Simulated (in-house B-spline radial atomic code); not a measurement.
**Sb⁺: ionisation energy by several methods**

Aim: the ionisation energy of Sb⁺ by several methods, each as the difference of two self-consistent energies (Sb⁺ and the next ion, [Kr] 4d10 5s2 5p1).

The numbers are computed with in-house B-spline radial atomic code version 1 (Dirac-Coulomb, several functionals, exact exchange averaged over the configuration; spherical all-electron atom at the radial basis limit), except any that are marked as measured or tabulated.

**1. What is computed**

- element: antimony (Z = 51)
- charge: +1
- electrons: 50
- configuration: [Kr] 4d10 5s2 5p2
- nucleus: Fermi, rms radius 4.680 fm

Outer shells as boxes (Hund's rule):

[Kr] 4d10 5s2 5p2
```
[Kr] core
4d [↑↓][↑↓][↑↓][↑↓][↑↓]
5s [↑↓]
5p [↑ ][↑ ][  ]
```

The boxes only draw the filling; these runs are spin-restricted and spherical.

**2. CAM-B3LYP**

Settings, as recorded:

```ini
Z = 51
electrons = 50.0
configuration = [Kr] 4d10 5s2 5p2
hamiltonian = dirac
method = camb3lyp
spin_polarised = False
nucleus = fermi
rms_radius = 4.6802
mass_number = 121
atomic_mass = 120.903811353
speed_of_light = 137.035999084
exact_exchange = averaged over the configuration
```

Started as:

```sh
$ python run_scf.py task.json out
```

One command runs all members of the session, one after another, from task.json.

**3. HSE06**

The settings differ from step 2 so:

```diff
@@ -4,3 +4,3 @@
 hamiltonian = dirac
-method = camb3lyp
+method = hse06
 spin_polarised = False
```

**4. ωB97X**

The settings differ from step 3 so:

```diff
@@ -4,3 +4,3 @@
 hamiltonian = dirac
-method = hse06
+method = wb97x
 spin_polarised = False
```

**5. B97-1**

The settings differ from step 4 so:

```diff
@@ -4,3 +4,3 @@
 hamiltonian = dirac
-method = wb97x
+method = b97_1
 spin_polarised = False
```

Q: The tabulated ionisation energy is 16.626 ± 0.025 eV (measured; NIST Atomic Spectra Database). What does each method give, and which comes nearest?

**Answer**, as computed:

| method | rung | total energy (hartree) | ΔSCF (eV) | with Breit, QED, recoil (eV) | −ε highest (eV) | corrected ΔSCF less tabulated (eV) |
| --- | --- | --- | --- | --- | --- | --- |
| B97-1 | global hybrid | -6483.1488 | 15.956 | 15.949 | 12.631 (5p3/2) | -0.677 |
| CAM-B3LYP | range-separated hybrid | -6483.7042 | 16.202 | 16.195 | 14.292 (5p3/2) | -0.431 |
| HSE06 | range-separated hybrid | -6482.8880 | 16.091 | 16.085 | 12.535 (5p3/2) | -0.541 |
| ωB97X | range-separated hybrid | -6483.5805 | 16.120 | 16.113 | 15.246 (5p3/2) | -0.513 |

What this shows: Tables give 16.626 ± 0.025 eV (measured; NIST Atomic Spectra Database) for the ionisation energy. CAM-B3LYP misses by -0.431 eV, the least, and B97-1 by -0.677 eV (4.1 %), the most. All methods miss on the same side by much the same amount, which points to something that they share. Open shells are averaged (over orientations, and over spins where the run is restricted), while tables refer to the lowest levels.

**Sources of the measured values.**

NIST Atomic Spectra Database reports: ionisation energy of Sb⁺ 16.626 ± 0.025 eV.

Cost: 4 timed runs behind this took 4.1 to 13 s of wall time each, on one thread (processor not recorded).
